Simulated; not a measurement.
# Ge₂O (singlet): correlated methods under varied settings at a displaced geometry (v1)

What do other methods and options give for Ge₂O (singlet) at this geometry, and how long do they take?

The runs use an electronic-structure code, Gaussian basis; the settings change from run to run.

31 further runs of the same task are left out: 22 that didn't finish, 9 set aside as unsound or not needed. Runs told in other sessions of the task aren't counted.

## 1. What is computed

The geometry is a PBE0/def2-TZVP stationary point (not a proven minimum) with its atoms shifted at random (size 0.040 Å). No spin-orbit coupling is included. The filled d shell of Ge may be among the frozen orbitals whatever the setting's name suggests.

3 atoms, charge 0, spin multiplicity 1.

Atoms are counted from 1 here; the program's logs count them from 0.

Bond lengths: Ge1–Ge2 2.395 Å, Ge2–O3 1.673 Å. Angles: Ge1–Ge2–O3 177.1°.

## 2. BCCD(T)/cc-pVDZ

Contents of in.yaml:

```yaml
crystal:
  periodic: [false, false, false]
  atoms:
    - {symbol: Ge, position_ang: [-0.015433, -0.009008, 2.153624]}
    - {symbol: Ge, position_ang: [-0.016266, -0.025151, -0.241270]}
    - {symbol: O, position_ang: [0.031698, 0.034159, -1.912354]}
basis:
  gaussian: {orbitals: cc-pVDZ, fitting: {mean_field: def2-universal-jkfit}}
magnetization: {spin_polarized: false}
hamiltonian: {xc: {name: r2SCAN}}
correlation: {method: bccd_t, electrons: valence}
scf: {omitted_lower_state_checks: [cluster_reference]}
output: {forces: true}
```

Command:

```bash
$ dft run in.yaml --threads 1 --pin off --events-out ev --progress --plain --max-ram 2393MiB
```

The log of the run:

```text
Functional definition: r2SCAN
  name "r2SCAN"
  cite "Furness, Kaplan, Ning, Perdew & Sun, J. Phys. Chem. Lett. 11, 8208 (2020) doi:10.1021/acs.jpclett.0c02405"
  cite "Furness, Kaplan, Ning, Perdew & Sun, J. Phys. Chem. Lett. 11, 9248 (2020) doi:10.1021/acs.jpclett.0c03077"
  parent r2scan
  parameter k0 = 0.174
  parameter k1 = 0.065
  parameter a1 = 4.9479
  exchange = r2scan_x(k0 = k0, k1 = k1, a1 = a1)
  correlation = r2scan_c
these checks for a lower state are left out or cut short: cluster_reference
609 factors; integrals over basis functions are off by at most 9.0e-2 eV
mean field evaluation 1: about -115068.1523 eV, gradient 6.6e1 eV
mean field evaluation 2: about -115068.1587 eV, gradient 6.6e1 eV
mean field evaluation 4: about -115071.2293 eV, gradient 3.4e1 eV
mean field evaluation 8: about -115077.8484 eV, gradient 3.2e0 eV
mean field evaluation 16: about -115077.8851 eV, gradient 1.6e-2 eV
mean field evaluation 32: about -115077.8847 eV, gradient 3.2e-2 eV
mean field evaluation 64: about -115077.8851 eV, gradient 9.3e-4 eV
mean field evaluation 96: about -115077.8847 eV, gradient 3.8e-2 eV
mean field evaluation 128: about -115019.3768 eV, gradient 6.1e1 eV
mean field -115077.88508173 eV, -4229.0342741617 hartree, gradient 2.3e-10 eV, S^2 0.000000; 5 other end points of the search recorded, 0 dependent functions left out; unrestricted orbitals would lower it
19 core orbitals not correlated: weight in the atoms' cores, before any rotation towards them, 1.000 or more for the frozen orbitals, at most 0.000 for the correlated occupied ones
reference -114978.57620426 eV, -4225.3847402286 hartree; 17, 17 occupied and 32, 32 virtual orbitals, 609 factors
second order -12.36191714 eV of doubles, -1.05920102 eV of singles
cycle   1  -10.12602822 eV  change     3.2e0 eV  update   3.3e-1
cycle   2  -11.74435092 eV  change    -1.6e0 eV  update   3.6e-1
cycle   3  -12.01080004 eV  change   -2.7e-1 eV  update   5.4e-2
cycle   4  -12.06921507 eV  change   -5.8e-2 eV  update   2.3e-2
cycle   5  -12.07016888 eV  change   -9.5e-4 eV  update   9.2e-3
cycle   6  -12.08495123 eV  change   -1.5e-2 eV  update   5.6e-3
cycle   7  -12.08118873 eV  change    3.8e-3 eV  update   3.2e-3
cycle   8  -12.07900122 eV  change    2.2e-3 eV  update   1.4e-3
cycle   9  -12.07952411 eV  change   -5.2e-4 eV  update   6.9e-4
cycle  10  -12.07999697 eV  change   -4.7e-4 eV  update   3.6e-4
cycle  11  -12.07979776 eV  change    2.0e-4 eV  update   2.1e-4
cycle  12  -12.07977588 eV  change    2.2e-5 eV  update   1.1e-4
cycle  13  -12.07997290 eV  change   -2.0e-4 eV  update   6.0e-5
cycle  14  -12.07989313 eV  change    8.0e-5 eV  update   3.4e-5
cycle  15  -12.07987963 eV  change    1.3e-5 eV  update   2.1e-5
cycle  16  -12.07991200 eV  change   -3.2e-5 eV  update   8.3e-6
cycle  17  -12.07990609 eV  change    5.9e-6 eV  update   5.2e-6
cycle  18  -12.07990606 eV  change    3.3e-8 eV  update   2.4e-6
cycle  19  -12.07990824 eV  change   -2.2e-6 eV  update   9.5e-7
cycle  20  -12.07990799 eV  change    2.5e-7 eV  update   4.6e-7
cycle  21  -12.07990731 eV  change    6.8e-7 eV  update   2.3e-7
cycle  22  -12.07990745 eV  change   -1.4e-7 eV  update   1.5e-7
cycle  23  -12.07990745 eV  change    5.3e-9 eV  update   1.1e-7
cycle  24  -12.07990739 eV  change    5.6e-8 eV  update   7.2e-8
cycle  25  -12.07990741 eV  change   -1.6e-8 eV  update   6.9e-8
cycle   1  -12.07990761 eV  update   1.8e-7
cycle   2  -12.07990737 eV  change    2.4e-7 eV  update   7.9e-8
cycle   3  -12.07990746 eV  change   -9.1e-8 eV  update   5.3e-8
cycle   4  -12.07990742 eV  change    3.8e-8 eV  update   4.1e-8
cycle   5  -12.07990738 eV  change    4.0e-8 eV  update   2.3e-8
cycle   6  -12.07990739 eV  change   -8.8e-9 eV  update   1.1e-8
cycle   7  -12.07990740 eV  change   -1.6e-9 eV  update   5.1e-9
cycle   8  -12.07990739 eV  change    2.0e-9 eV  update   2.4e-9
perturbative correction -0.76875693 eV, -0.0282512962 hartree
the calculation of the forces begins
Total energy: -114991.42486859 eV, -4225.8569199335 hartree
Atom 0 at    -0.015433    -0.009008     2.153624 Å, force    -0.009092    -0.012068     0.184408 eV/Å
Atom 1 at    -0.016266    -0.025151    -0.241270 Å, force     0.028143     0.038476    -0.390982 eV/Å
Atom 2 at     0.031698     0.034159    -1.912354 Å, force    -0.019051    -0.026408     0.206574 eV/Å
Dipole moment:    -0.018609    -0.023236     0.612287 e Å
Checks for a lower state left out: cluster_reference
```

It took 1.7 min on 1 thread of Arm Neoverse V1, shared host; peak memory 0.27 GiB.

From the report: correlation -12.8487 eV; largest double amplitude 0.11.

## 3. BCCD on UHF/STO-3G

Contents of in.yaml:

```yaml
crystal:
  periodic: [false, false, false]
  atoms:
    - {symbol: Ge, position_ang: [-0.015433, -0.009008, 2.153624]}
    - {symbol: Ge, position_ang: [-0.016266, -0.025151, -0.241270]}
    - {symbol: O, position_ang: [0.031698, 0.034159, -1.912354]}
basis:
  gaussian: {orbitals: STO-3G}
magnetization: {spin_polarized: true, initial_magnetization: 0}
correlation: {method: bccd, electrons: outside_noble_gas}
```

Same command.

The log of the run:

```text
Functional definition: HF
  name "HF"
  cite "Fock, Z. Phys. 61, 126 (1930) doi:10.1007/BF01340294"
  parent pbe
  exchange = exact_x
  correlation = 0
423 factors; integrals over basis functions are off by at most 2.7e-5 eV
mean field evaluation 1: about -113659.6908 eV, gradient 2.5e1 eV
mean field evaluation 2: about -113659.7221 eV, gradient 2.5e1 eV
mean field evaluation 4: about -113665.6212 eV, gradient 6.1e0 eV
mean field evaluation 8: about -113665.9776 eV, gradient 2.8e-1 eV
mean field evaluation 16: about -113665.9767 eV, gradient 1.5e-3 eV
mean field evaluation 32: about -113667.9138 eV, gradient 7.3e-2 eV
mean field evaluation 64: about -113667.1525 eV, gradient 5.7e0 eV
mean field evaluation 96: about -113667.9106 eV, gradient 3.1e-2 eV
mean field evaluation 128: about -113667.6620 eV, gradient 7.4e-1 eV
mean field evaluation 160: about -113665.9786 eV, gradient 3.2e-2 eV
mean field evaluation 192: about -113667.9030 eV, gradient 3.5e-1 eV
mean field evaluation 224: about -113667.9106 eV, gradient 2.6e-6 eV
mean field evaluation 256: about -113667.6910 eV, gradient 2.1e-1 eV
mean field evaluation 288: about -113667.9091 eV, gradient 2.2e-1 eV
mean field evaluation 320: about -113667.9018 eV, gradient 3.4e-1 eV
mean field evaluation 352: about -113667.9028 eV, gradient 5.1e-1 eV
mean field evaluation 384: about -113667.9081 eV, gradient 1.3e-1 eV
mean field evaluation 416: about -113667.9075 eV, gradient 9.4e-2 eV
mean field evaluation 448: about -113665.1277 eV, gradient 5.9e0 eV
mean field evaluation 480: about -113667.5910 eV, gradient 1.8e0 eV
mean field evaluation 512: about -113666.3194 eV, gradient 3.4e0 eV
mean field evaluation 544: about -113665.4852 eV, gradient 1.2e1 eV
mean field evaluation 576: about -113666.8994 eV, gradient 8.5e-2 eV
mean field evaluation 608: about -113666.8934 eV, gradient 1.7e-1 eV
mean field evaluation 640: about -113666.8939 eV, gradient 1.3e-1 eV
mean field evaluation 672: about -113667.1637 eV, gradient 5.9e-1 eV
mean field evaluation 704: about -113667.6155 eV, gradient 9.0e-1 eV
mean field evaluation 736: about -113667.9227 eV, gradient 3.3e-1 eV
mean field evaluation 768: about -113658.4948 eV, gradient 2.1e1 eV
mean field evaluation 800: about -113662.4714 eV, gradient 5.6e0 eV
mean field evaluation 832: about -113667.0277 eV, gradient 1.2e-2 eV
mean field evaluation 864: about -113666.6118 eV, gradient 2.8e0 eV
mean field evaluation 896: about -113666.8939 eV, gradient 1.3e-1 eV
mean field evaluation 928: about -113666.8939 eV, gradient 1.4e-1 eV
mean field evaluation 960: about -113665.3605 eV, gradient 3.4e0 eV
mean field evaluation 992: about -113665.9492 eV, gradient 5.6e-1 eV
mean field evaluation 1024: about -113665.8019 eV, gradient 1.3e0 eV
mean field evaluation 1056: about -113666.0592 eV, gradient 6.2e-1 eV
mean field evaluation 1088: about -113666.8917 eV, gradient 1.5e-1 eV
mean field evaluation 1120: about -113666.9089 eV, gradient 2.0e-1 eV
mean field evaluation 1152: about -113666.9092 eV, gradient 2.0e-1 eV
mean field evaluation 1184: about -113666.8824 eV, gradient 1.5e-1 eV
mean field evaluation 1216: about -113666.8939 eV, gradient 1.3e-1 eV
mean field evaluation 1248: about -113666.8939 eV, gradient 1.4e-1 eV
mean field evaluation 1280: about -113664.9494 eV, gradient 2.3e-3 eV
mean field evaluation 1312: about -113664.9387 eV, gradient 8.7e-2 eV
mean field evaluation 1344: about -113663.3208 eV, gradient 6.7e0 eV
mean field evaluation 1376: about -113665.9739 eV, gradient 3.3e-1 eV
mean field evaluation 1408: about -113665.3319 eV, gradient 2.1e0 eV
mean field evaluation 1440: about -113664.8791 eV, gradient 6.5e-1 eV
mean field evaluation 1472: about -113665.9689 eV, gradient 3.5e-1 eV
mean field evaluation 1504: about -113665.9051 eV, gradient 1.8e0 eV
mean field evaluation 1536: about -113664.7400 eV, gradient 6.3e-1 eV
mean field evaluation 1568: about -113665.9829 eV, gradient 3.7e-1 eV
mean field evaluation 1600: about -113666.3310 eV, gradient 1.6e0 eV
mean field evaluation 1632: about -113664.9462 eV, gradient 1.9e-2 eV
mean field evaluation 1664: about -113664.9524 eV, gradient 1.0e-1 eV
mean field evaluation 1696: about -113661.3755 eV, gradient 1.2e1 eV
mean field evaluation 1728: about -113663.2867 eV, gradient 1.6e-2 eV
mean field evaluation 1760: about -113667.0162 eV, gradient 1.7e-1 eV
mean field evaluation 1792: about -113664.6128 eV, gradient 6.8e0 eV
mean field evaluation 1824: about -113665.8921 eV, gradient 9.1e-1 eV
mean field evaluation 1856: about -113666.0842 eV, gradient 2.1e0 eV
mean field evaluation 1888: about -113664.9407 eV, gradient 9.7e-4 eV
mean field -113667.91063102 eV, -4177.2186688129 hartree, gradient 7.5e-10 eV, S^2 1.640010; 34 other end points of the search recorded, 0 dependent functions left out
determinant -113667.91063102 eV, -4177.2186688129 hartree, with singles and doubles -113671.65661082 eV, -4177.3563310313 hartree
determinant -113667.90571893 eV, -4177.2184882971 hartree, with singles and doubles -113671.65854250 eV, -4177.3564020194 hartree
determinant -113667.69376867 eV, -4177.2106992685 hartree, with singles and doubles -113671.14276683 eV, -4177.3374476133 hartree
determinant -113667.68972782 eV, -4177.2105507700 hartree, with singles and doubles -113671.14220311 eV, -4177.3374268968 hartree
determinant -113667.22267079 eV, -4177.1933867409 hartree, with singles and doubles -113671.15671086 eV, -4177.3379600468 hartree
determinant -113667.03439079 eV, -4177.1864675785 hartree, with singles and doubles -113671.10715299 eV, -4177.3361388287 hartree
determinant -113667.01550389 eV, -4177.1857734974 hartree, with singles and doubles -113671.45093070 eV, -4177.3487724266 hartree
determinant -113667.01539685 eV, -4177.1857695640 hartree, with singles and doubles -113671.45125633 eV, -4177.3487843933 hartree
determinant -113666.25794964 eV, -4177.1579338925 hartree, with singles and doubles -113671.10291196 eV, -4177.3359829736 hartree
determinant -113665.97857880 eV, -4177.1476672034 hartree, with singles and doubles -113671.18159495 eV, -4177.3388745202 hartree
determinant -113665.97671301 eV, -4177.1475986370 hartree, with singles and doubles -113671.17979024 eV, -4177.3388081984 hartree
determinant -113664.94943186 eV, -4177.1098467510 hartree, with singles and doubles -113666.93436381 eV, -4177.1827916548 hartree
determinant -113664.94066424 eV, -4177.1095245470 hartree, with singles and doubles -113666.91976341 eV, -4177.1822551000 hartree
determinant -113664.94008082 eV, -4177.1095031067 hartree, with singles and doubles -113668.32945304 eV, -4177.2340602383 hartree
determinant -113664.89142678 eV, -4177.1077151035 hartree, with singles and doubles -113668.37788737 eV, -4177.2358401669 hartree
determinant -113664.67173976 eV, -4177.0996417547 hartree, with singles and doubles -113668.51228639 eV, -4177.2407792401 hartree
determinant -113664.62015800 eV, -4177.0977461596 hartree, with singles and doubles -113667.88351636 eV, -4177.2176723677 hartree
determinant -113667.91063102 eV, -4177.2186688129 hartree, with singles and doubles -113671.76353086 eV, -4177.3602602704 hartree
determinant -113667.90571893 eV, -4177.2184882971 hartree, with singles and doubles -113671.76391024 eV, -4177.3602742125 hartree
determinant -113667.69376867 eV, -4177.2106992685 hartree, with singles and doubles -113671.36251339 eV, -4177.3455231504 hartree
determinant -113667.68972782 eV, -4177.2105507700 hartree, with singles and doubles -113671.36066002 eV, -4177.3454550403 hartree
determinant -113667.22267079 eV, -4177.1933867409 hartree, with singles and doubles -113671.42465962 eV, -4177.3478069819 hartree
determinant -113667.01550389 eV, -4177.1857734974 hartree, with singles and doubles -113671.73655502 eV, -4177.3592689266 hartree
determinant -113667.01539685 eV, -4177.1857695640 hartree, with singles and doubles -113671.73688087 eV, -4177.3592809015 hartree
determinant -113665.97857880 eV, -4177.1476672034 hartree, with singles and doubles -113671.19731690 eV, -4177.3394522912 hartree
determinant -113665.97671301 eV, -4177.1475986370 hartree, with singles and doubles -113671.19549396 eV, -4177.3393852993 hartree
29 core orbitals not correlated, not the lowest: weight in the atoms' cores, before any rotation towards them, 0.750 or more for the frozen orbitals, at most 0.414 for the correlated occupied ones
reference -113667.91063102 eV, -4177.2186688129 hartree; 7, 7 occupied and 5, 5 virtual orbitals, 423 factors
second order -1.85245770 eV of doubles, -0.00000000 eV of singles
cycle   1  -2.94985275 eV  change    9.0e-1 eV  update   2.3e-1
cycle   2  -3.72312231 eV  change   -7.7e-1 eV  update   1.7e-1
cycle   3  -3.69713430 eV  change    2.6e-2 eV  update   4.0e-2
cycle   4  -3.64951471 eV  change    4.8e-2 eV  update   2.7e-2
cycle   5  -3.61530905 eV  change    3.4e-2 eV  update   2.2e-2
cycle   6  -3.60509050 eV  change    1.0e-2 eV  update   1.7e-2
cycle   7  -3.60094223 eV  change    4.1e-3 eV  update   1.2e-2
cycle   8  -3.59717565 eV  change    3.8e-3 eV  update   7.3e-3
cycle   9  -3.59748905 eV  change   -3.1e-4 eV  update   3.3e-3
cycle  10  -3.59700113 eV  change    4.9e-4 eV  update   1.9e-3
cycle  11  -3.59614680 eV  change    8.5e-4 eV  update   1.3e-3
cycle  12  -3.59555768 eV  change    5.9e-4 eV  update   9.5e-4
cycle  13  -3.59508238 eV  change    4.8e-4 eV  update   7.6e-4
cycle  14  -3.59445106 eV  change    6.3e-4 eV  update   5.5e-4
cycle  15  -3.59359820 eV  change    8.5e-4 eV  update   4.0e-4
cycle  16  -3.59359372 eV  change    4.5e-6 eV  update   2.5e-4
cycle  17  -3.59331520 eV  change    2.8e-4 eV  update   1.4e-4
cycle  18  -3.59332192 eV  change   -6.7e-6 eV  update   9.6e-5
cycle  19  -3.59323234 eV  change    9.0e-5 eV  update   5.3e-5
cycle  20  -3.59317466 eV  change    5.8e-5 eV  update   3.5e-5
cycle  21  -3.59312639 eV  change    4.8e-5 eV  update   2.3e-5
cycle  22  -3.59309702 eV  change    2.9e-5 eV  update   1.7e-5
cycle  23  -3.59308677 eV  change    1.0e-5 eV  update   1.2e-5
cycle  24  -3.59308168 eV  change    5.1e-6 eV  update   9.5e-6
cycle  25  -3.59307655 eV  change    5.1e-6 eV  update   6.7e-6
cycle  26  -3.59306715 eV  change    9.4e-6 eV  update   4.8e-6
cycle  27  -3.59306823 eV  change   -1.1e-6 eV  update   3.5e-6
cycle  28  -3.59306528 eV  change    3.0e-6 eV  update   2.5e-6
WARN: the results are in doubt because among natural orbitals full CI differs from the method by -0.121 eV
Total energy: -113671.50369630 eV, -4177.3507115264 hartree
In doubt: among natural orbitals full CI differs from the method by -0.121 eV
```

It took 71 s on 1 thread of Arm Neoverse V1, shared host.

From the report: ⟨S²⟩ of the determinant 1.640 (pure singlet: 0.00); correlation -3.5931 eV; largest double amplitude 0.16. Mind the lines of doubt at the end of the log.

(Part 1 of 2 ends here.)
